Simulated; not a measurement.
# HfPt3: bonding charge in real space, part 2 of 2

Aim: see in HfPt3 how the density differs from that of free atoms, which states sit where, how expansion changes the bonding charge, how the density follows a moved atom and how the functional moves the density. The geometry is as listed and is not relaxed.

DFT LDA, scalar-relativistic, plane waves, PAW. Earlier steps stand in the parts before.

## (5) The cell at 106 % of its volume

Fractional coordinates and the k mesh are kept.

File input.yaml:

```yaml
crystal:
  lattice:
    - [4.0809494023, 0.0, 0.0]
    - [0.0, 4.0809494023, 0.0]
    - [0.0, 0.0, 4.0809494023]
  atoms:
    - { symbol: Hf, position: [0.0, 0.0, 0.0] }
    - { symbol: Pt, position: [0.5, 0.5, 0.0] }
    - { symbol: Pt, position: [0.5, 0.0, 0.5] }
    - { symbol: Pt, position: [0.0, 0.5, 0.5] }
basis:
  ecutwfc: 420
  fft_grid_basis: typed
kpoints:
  mp_grid: { grid: [8, 8, 8] }
hamiltonian:
  xc: lda
  pseudopotentials: { kind: paw }
scf:
  occupations: { method: gaussian, width: 0.05 }
output:
  forces: true
  stress: true
  eigenvalues: true
  bader: true
  write_density: true
  volumetric_format: npy
  elf: true
```

The run is started by

```bash
$ dft run input.yaml --threads 1 --pin off --max-ram 2560MiB --backend cpu --events-out ev --progress --plain --runs-dir out
```

What it wrote:

```text
Warning: RAYON_NUM_THREADS=1 ignored (pool sized by the plan → 1); use --threads N
Engine: dft, aarch64-unknown-linux-gnu
Pseudopotentials: kind: paw
Pseudopotential: Hf, paw, valence charge 26, recommended cutoff 420 eV (normal), Hf.paw
Pseudopotential: Pt, paw, valence charge 18, recommended cutoff 420 eV (normal), Pt.paw
Functional definition: SPW92
  exchange = slater_x
  correlation = pw_c
Crystal: 4 atoms, lattice volume = 67.965 Å³
Basis set: ecut = 420 eV, 1357 PW (Γ)
Bands: 48, of which v1, the nominal top of the filled ones, is band 40 counted from 1 (39 counted from 0)
Symmetry: 48 space group operations
Space group: Pm-3m (ITA 221), of the structure as read, at distance tolerance 4.1e-5 Å
k-points: 35 of 512
Non-local potential: Hf, projectors of the file, l = 0: 3, l = 1: 2, l = 2: 2, l = 3: 3
Non-local potential: Pt, projectors of the file, l = 0: 3, l = 1: 2, l = 2: 2, l = 3: 1
PAW form: soft (Blöchl's): semilocal exchange-correlation on the pseudo side does not see the compensation charge
PAW frozen core: Hf, regenerated for the run's functional, and the local potential with it (the file was generated under x = pbe(κ = 0.804, μ = 0.2195149727645171), c = pbe(β = 0.06672455060314922))
PAW frozen core: Pt, regenerated for the run's functional, and the local potential with it (the file was generated under x = pbe(κ = 0.804, μ = 0.2195149727645171), c = pbe(β = 0.06672455060314922))
PAW one-centre angular grid: Hf, 590 points (default); XC on 64 Gauss nodes
PAW one-centre angular grid: Pt, 590 points (default); XC on 64 Gauss nodes
Initial density: superposition of atomic densities (neutral atoms: chi_scale 0, normalization atom), corrected by the library's trained network
Initial wavefunctions: pseudopotential atomic-orbital guess
Functional: x = slater, c = lda
SCF iter   1: F=—  HF=-52215.856759 eV  |F-HF|=—  |Δ(HF+E_count)|=         —  Δρ=6.51e-3  dr2=1.34e-2  ethr=1.77e-3  ⟨swp⟩=5.9  Hψ=5375  notcnv=0  defer=1
preconditioner: auto → Resta (q_TF=auto, 2.803 Å⁻¹)  ε∞=8.0  [insulator: Δε(μ)=0.086 eV  Ē_g=12.502 eV  σ=0.050 eV  W_gap=0.56  n_scr=26 (ndim 8)  ℏωp=33.1 eV  f_vac=0.000  D(μ)=0.56/eV (n_scr^D=0)  ε∞_Penn≈8.0]
SCF iter   2: F=—  HF=-52215.857543 eV  |F-HF|=—  |Δ(HF+E_count)|=   7.84e-4  Δρ=3.47e-3  dr2=3.86e-3  ethr=1.67e-5  ⟨swp⟩=2.0  Hψ=2367  notcnv=0  defer=1
SCF iter   3: F=—  HF=-52215.856873 eV  |F-HF|=—  |Δ(HF+E_count)|=   6.70e-4  Δρ=2.50e-4  dr2=7.52e-5  ethr=4.82e-6  ⟨swp⟩=2.2  Hψ=1962  notcnv=0  defer=1
SCF iter   4: F=—  HF=-52215.856855 eV  |F-HF|=—  |Δ(HF+E_count)|=   1.85e-5  Δρ=1.55e-4  dr2=1.09e-5  ethr=9.40e-8  ⟨swp⟩=2.1  Hψ=2820  notcnv=0  defer=1
SCF iter   5: F=—  HF=-52215.856845 eV  |F-HF|=—  |Δ(HF+E_count)|=   9.72e-6  Δρ=6.52e-5  dr2=3.55e-6  ethr=1.37e-8  ⟨swp⟩=2.0  Hψ=2340  notcnv=0  defer=1
SCF iter   6: F=—  HF=-52215.856844 eV  |F-HF|=—  |Δ(HF+E_count)|=   9.22e-7  Δρ=1.29e-5  dr2=1.28e-7  ethr=4.44e-9  ⟨swp⟩=2.0  Hψ=2114  notcnv=0  defer=1
SCF iter   7: F=-52215.856844 eV  HF=-52215.856844 eV  |F-HF|=2.42e-9  |Δ(HF+E_count)|=   2.46e-8  Δρ=2.29e-6  dr2=2.53e-9  ethr=1.25e-10  ⟨swp⟩=7.1  Hψ=5749  notcnv=0
SCF 1 converged in 7 iterations: F = -52215.856844 eV  dr2 = 2.53e-9
SCF converged after 7 iterations
Free energy (F): -52215.856844 eV
Harris-Foulkes:  -52215.856844 eV  (|F-HF|=2.42e-9)
Internal energy: -52215.856084 eV  (E = F + TS)
E sigma→0 (E₀):  -52215.856464 eV
Entropy (-TS):   -0.000760 eV (-0.190 meV/atom)
Fermi energy:    22.360875 eV
--- Per-component energies (eV) ---
  E_band       = -408.550912
  E_kinetic    = 2331.806103
  E_local      = -9533.634737  (includes V_loc(G=0)·N_el)
  E_nonlocal   = -614.355515
  E_hartree    = 4024.409626
  E_xc         = -1077.784508
  E_vxc        = -1173.551355  (∫ρ·V_xc dr)
  E_paw        = -34217.040197  (= ΣΔE_a)
  E_vpaw       = 532.365811  (= ΣTr[D̂ρ^β])
  E_aug_tail   = 0.000550  (compensation charges beyond the density's cutoff)
  E_ewald      = -13133.106257
  E_core_change = 3.848851  (= ΣΔE_core)
  E_smearing   = -0.000760  (= −TS)
  E_closure    = -0.000000  (closes the sum)
  Σ components = -52215.856844   (vs F -52215.856844, Δ=0.00e0)
--- Forces (eV/Å), atoms counted from 1 ---
  atom   1  Hf    -0.00000000     0.00000000     0.00000000
  atom   2  Pt    -0.00000000    -0.00000000    -0.00000000
  atom   3  Pt     0.00000000    -0.00000000    -0.00000000
  atom   4  Pt     0.00000000     0.00000000     0.00000000
  max |Σ_I F_I| component: 1.08e-28 eV/Å
--- Stress (GPa, compression-positive) ---
      -20.059307       0.000000      -0.000000
        0.000000     -20.059307       0.000000
       -0.000000       0.000000     -20.059307
  P = ⅓ Tr σ = -20.0593 GPa (-200.593 kbar)
--- Band table (eV; the first three rows and the last of 35) ---
  k-point 0: bands = ["-76.8057", "-76.7876", "-76.7876", "-40.8358", "-31.0092", "-31.0092", "-31.0092", "-30.9166", "-30.9166", "-30.9166", "-30.7789", "-30.7789", "-30.7789", "-9.4541", "-9.4541", "-9.4541", "9.1539", "9.1539", "9.1539", "9.1553", "9.1553", "9.1553", "9.1658", "12.3851", "15.4894", "15.4894", "15.6145", "16.0326", "16.0326", "16.0326", "18.6402", "18.6402", "18.6402", "20.3660", "20.3660", "21.2504", "21.7655", "21.7655", "21.7655", "23.6680", "23.6680", "23.6680", "24.5358", "24.5358", "26.3711", "26.3711", "26.3711", "30.6132"]
  k-point 1: bands = ["-76.8051", "-76.7882", "-76.7876", "-40.8359", "-31.0049", "-31.0049", "-31.0024", "-30.9178", "-30.9178", "-30.9169", "-30.7861", "-30.7820", "-30.7820", "-9.4613", "-9.4551", "-9.4551", "9.1527", "9.1536", "9.1536", "9.1539", "9.1553", "9.1553", "9.1653", "12.5868", "15.5746", "15.6457", "15.7311", "16.1075", "16.1511", "16.1511", "18.5282", "18.7119", "18.7119", "20.2239", "20.3844", "21.0986", "21.1630", "21.1630", "21.7659", "22.4903", "23.7970", "23.7970", "24.4387", "24.8165", "26.3379", "26.5844", "26.5844", "29.2875"]
  k-point 2: bands = ["-76.8034", "-76.7899", "-76.7876", "-40.8359", "-30.9935", "-30.9935", "-30.9838", "-30.9215", "-30.9215", "-30.9175", "-30.8055", "-30.7897", "-30.7897", "-9.4785", "-9.4576", "-9.4576", "9.1500", "9.1506", "9.1528", "9.1528", "9.1553", "9.1553", "9.1640", "13.1699", "15.7265", "16.0723", "16.0844", "16.3214", "16.5010", "16.5010", "18.2259", "18.8771", "18.8771", "19.8202", "20.1281", "20.1281", "20.3735", "20.7031", "20.7840", "21.7670", "23.4527", "23.4527", "24.1788", "24.5476", "26.2644", "27.5056", "27.5056", "28.0738"]
  k-point 34: bands = ["-76.7936", "-76.7936", "-76.7936", "-40.8345", "-31.0213", "-31.0213", "-31.0213", "-31.0141", "-30.8453", "-30.8453", "-30.8453", "-30.7570", "-30.7570", "-9.4761", "-9.4761", "-9.4761", "9.1524", "9.1524", "9.1524", "9.1569", "9.1569", "9.1569", "9.1631", "15.2222", "15.2222", "15.2222", "15.4805", "18.0263", "18.0263", "18.0263", "18.6898", "18.6898", "18.6898", "19.0720", "19.0720", "21.2713", "21.3469", "21.3469", "21.3469", "21.7085", "21.7085", "21.7085", "23.6606", "23.6606", "23.6606", "25.6472", "25.6472", "29.2428"]
--- Bader charges: 4 sites ---
  site symbol  charge [e]  shift [e]
     0     Hf      1.8504     0.0004
     1     Pt     -0.6168     0.0001
     2     Pt     -0.6168     0.0001
     3     Pt     -0.6168     0.0001
  estimated error of the sums over rays = 2.0e-4 e
```

Wall time 25 s (1 thread of Arm Neoverse V1, shared host); peak memory 0.38 GiB.

Deformation density at this volume.

Deformation density in a lattice plane of the grid's cell (edges 4.08 and 4.08 Å, at 0.000 of the third edge), which holds Hf and Pt.

Values in 10⁻³ e/Å³, 12 rows by 12 columns:
```
 -40.71   -4.06  -52.25  -47.74   -9.49   12.37   17.79   12.37   -9.49  -47.74  -52.25   -4.06
 -63.50  -52.25  -35.21   -3.96   21.42   26.86   24.55   26.86   21.42   -3.96  -35.21  -52.25
 -70.68  -47.74   -3.96   32.28   40.22   15.15   -6.69   15.15   40.22   32.28   -3.96  -47.74
 -24.37   -9.49   21.42   40.22   13.66  -52.51  -81.18  -52.51   13.66   40.22   21.42   -9.49
   3.96   12.37   26.86   15.15  -52.51  -36.99    1.37  -36.99  -52.51   15.15   26.86   12.37
  11.91   17.79   24.55   -6.69  -81.18    1.37    9.26    1.37  -81.18   -6.69   24.55   17.79
   3.96   12.37   26.86   15.15  -52.51  -36.99    1.37  -36.99  -52.51   15.15   26.86   12.37
 -24.37   -9.49   21.42   40.22   13.66  -52.51  -81.18  -52.51   13.66   40.22   21.42   -9.49
 -70.68  -47.74   -3.96   32.28   40.22   15.15   -6.69   15.15   40.22   32.28   -3.96  -47.74
 -63.50  -52.25  -35.21   -3.96   21.42   26.86   24.55   26.86   21.42   -3.96  -35.21  -52.25
 -40.71   -4.06  -52.25  -47.74   -9.49   12.37   17.79   12.37   -9.49  -47.74  -52.25   -4.06
-205.32  -40.71  -63.50  -70.68  -24.37    3.96   11.91    3.96  -24.37  -70.68  -63.50  -40.71
```
Columns run along the first of these edges and rows up along the second, over one cell in 12 and 12 even steps from the bottom left corner. Atoms in the plane (fractional): Hf at (0.00, 0.00), Pt at (0.50, 0.50).

- Hf–Pt (2.89 Å): Δρ is +0.03 e/Å³ at the midpoint.
- Pt–Pt (2.89 Å): Δρ is +0.05 e/Å³ at the midpoint.
- In all about 0.31 e an atom is rearranged against the free atoms.
- Bader charges: Hf +1.85 and Pt −0.62 e.

## (6) Moving Pt4 by 0.15 Å

The shift is (0.000, 0.000, 0.150) Å; all periodic copies of the atom move with it.

File input.yaml:

```yaml
crystal:
  lattice:
    - [4.00245006, 0.0, 0.0]
    - [0.0, 4.00245006, 0.0]
    - [0.0, 0.0, 4.00245006]
  atoms:
    - { symbol: Hf, position: [0.0, 0.0, 0.0] }
    - { symbol: Pt, position: [0.5, 0.5, 0.0] }
    - { symbol: Pt, position: [0.5, 0.0, 0.5] }
    - { symbol: Pt, position: [0.0, 0.5, 0.5374770447] }
basis:
  ecutwfc: 420
  fft_grid_basis: typed
kpoints:
  mp_grid: { grid: [8, 8, 8] }
hamiltonian:
  xc: lda
  pseudopotentials: { kind: paw }
scf:
  occupations: { method: gaussian, width: 0.05 }
output:
  forces: true
  stress: true
  eigenvalues: true
  bader: true
  write_density: true
  volumetric_format: npy
```

The run is started by

```bash
$ dft run input.yaml --threads 1 --pin off --max-ram 2560MiB --backend cpu --events-out ev --progress --plain --runs-dir out
```

What it wrote (excerpt; [...] marks lines left out):

```text
Warning: RAYON_NUM_THREADS=1 ignored (pool sized by the plan → 1); use --threads N
[...]
[... 4 set-up lines as earlier in the session ...]
[...]
Crystal: 4 atoms, lattice volume = 64.118 Å³
Basis set: ecut = 420 eV, 1237 PW (Γ)
Bands: 48, of which v1, the nominal top of the filled ones, is band 40 counted from 1 (39 counted from 0)
Symmetry: 4 space group operations
Space group: Pmm2 (ITA 25), of the structure as read, at distance tolerance 4.0e-5 Å
k-points: 125 of 512 (time reversal used)
[...]
SCF iter   1: F=—  HF=-52216.108336 eV  |F-HF|=—  |Δ(HF+E_count)|=         —  Δρ=6.50e-3  dr2=8.23e-3  ethr=1.77e-3  ⟨swp⟩=6.1  Hψ=19517  notcnv=0  defer=12
[...]
SCF iter   7: F=-52216.109466 eV  HF=-52216.109466 eV  |F-HF|=5.01e-8  |Δ(HF+E_count)|=   1.74e-7  Δρ=9.72e-6  dr2=7.76e-8  ethr=1.25e-10  ⟨swp⟩=6.1  Hψ=24263  notcnv=0
[...]
SCF converged after 7 iterations
Free energy (F): -52216.109466 eV
[...]
E sigma→0 (E₀):  -52216.109149 eV
Entropy (-TS):   -0.000635 eV (-0.159 meV/atom)
Fermi energy:    24.057401 eV
[...]
--- Forces (eV/Å), atoms counted from 1 ---
  atom   1  Hf     0.00000000     0.00000000     0.48178603
  atom   2  Pt     0.00000000     0.00000000     0.81334213
  atom   3  Pt     0.00000000     0.00000000     0.04557111
  atom   4  Pt     0.00000000     0.00000000    -1.34071133
[...]
--- Stress (GPa, compression-positive) ---
       -6.934587       0.000000       0.000000
        0.000000      -7.809003       0.000000
        0.000000       0.000000      -6.600655
  P = ⅓ Tr σ = -7.1147 GPa (-71.147 kbar)
--- Band table (eV; the first three rows and the last of 125) ---
[...]
--- Bader charges: 4 sites ---
  site symbol  charge [e]  shift [e]
     0     Hf      1.8283     0.0008
     1     Pt     -0.6076     0.0002
     2     Pt     -0.6148     0.0003
     3     Pt     -0.6060     0.0003
  estimated error of the sums over rays = 5.3e-4 e
```

It took 74 s on 1 thread of Arm Neoverse V1, shared host; peak memory 0.49 GiB.

Change of the density less the rigid motion of the neutral atom's own density.

About 0.17 e is rearranged in the cell. 

The force on it changes by 1.34 eV/Å along the move, against it: a stiffness of about 8.9 eV/Å² for this sublattice shift.

## (7) The same cell with PBEsol

File input.yaml:

```yaml
crystal:
  lattice:
    - [4.00245006, 0.0, 0.0]
    - [0.0, 4.00245006, 0.0]
    - [0.0, 0.0, 4.00245006]
  atoms:
    - { symbol: Hf, position: [0.0, 0.0, 0.0] }
    - { symbol: Pt, position: [0.5, 0.5, 0.0] }
    - { symbol: Pt, position: [0.5, 0.0, 0.5] }
    - { symbol: Pt, position: [0.0, 0.5, 0.5] }
basis:
  ecutwfc: 420
  fft_grid_basis: typed
kpoints:
  mp_grid: { grid: [8, 8, 8] }
hamiltonian:
  xc: pbesol
  pseudopotentials: { kind: paw }
scf:
  occupations: { method: gaussian, width: 0.05 }
output:
  forces: true
  stress: true
  eigenvalues: true
  bader: true
  write_density: true
  volumetric_format: npy
```

The run is started by

```bash
$ dft run input.yaml --threads 1 --pin off --max-ram 2560MiB --backend cpu --events-out ev --progress --plain --runs-dir out
```

What it wrote (excerpt; [...] marks lines left out):

```text
Warning: RAYON_NUM_THREADS=1 ignored (pool sized by the plan → 1); use --threads N
[...]
[... 3 set-up lines as earlier in the session ...]
Functional definition: PBEsol
[...]
Crystal: 4 atoms, lattice volume = 64.118 Å³
Basis set: ecut = 420 eV, 1237 PW (Γ), exchange–correlation on 54×54×54 points (8 copies of the dense FFT grid, shifted against one another)
Bands: 48, of which v1, the nominal top of the filled ones, is band 40 counted from 1 (39 counted from 0)
[... 2 set-up lines as earlier in the session ...]
k-points: 35 of 512
[...]
SCF iter   1: F=—  HF=-52753.839900 eV  |F-HF|=—  |Δ(HF+E_count)|=         —  Δρ=5.76e-3  dr2=9.26e-3  ethr=1.77e-3  ⟨swp⟩=6.0  Hψ=5423  notcnv=0  defer=3
[...]
SCF converged after 6 iterations
Free energy (F): -52753.840918 eV
[...]
E sigma→0 (E₀):  -52753.840590 eV
Entropy (-TS):   -0.000657 eV (-0.164 meV/atom)
Fermi energy:    24.231525 eV
[...]
--- Forces (eV/Å), atoms counted from 1 ---
  atom   1  Hf     0.00000000    -0.00000000    -0.00000000
  atom   2  Pt     0.00000000    -0.00000000     0.00000000
  atom   3  Pt    -0.00000000    -0.00000000     0.00000000
  atom   4  Pt     0.00000000     0.00000000     0.00000000
[...]
--- Stress (GPa, compression-positive) ---
       -3.139918      -0.000000       0.000000
        0.000000      -3.139918       0.000000
        0.000000       0.000000      -3.139918
  P = ⅓ Tr σ = -3.1399 GPa (-31.399 kbar)
--- Band table (eV; the first three rows and the last of 35) ---
[...]
--- Bader charges: 4 sites ---
  site symbol  charge [e]  shift [e]
     0     Hf      1.8798     0.0008
     1     Pt     -0.6266     0.0003
     2     Pt     -0.6266     0.0003
     3     Pt     -0.6266     0.0003
  estimated error of the sums over rays = 2.2e-4 e
```

It took 23 s on 1 thread of Arm Neoverse V1, shared host; peak memory 0.37 GiB.

## (8) Summary of results

The summary covers parts 1 to 2.

| quantity | value |
| --- | --- |
| gap on the mesh | none (metal) |
| pressure | -8.4 GPa |
| Bader charges | Hf +1.83, Pt -0.61 e |
| the states at the Fermi level | Pt 5d (40 %), Hf 5d (35 %) and Pt 6s (20 %) |
| at 106 % volume | -20.1 GPa, gap none (metal), Bader Hf +1.85, Pt -0.62 e |
| stiffness against the shift of Pt4 | 8.9 eV/Å² |
| with PBEsol | gap none (metal), -3.1 GPa, 23 s against 24 s |

What this shows: Hf–Pt goes from 2.83 to 2.89 Å with the volume, and the deformation density at its midpoint from +0.04 to +0.03 e/Å³. Spin-orbit coupling is left out for Hf, Pt.
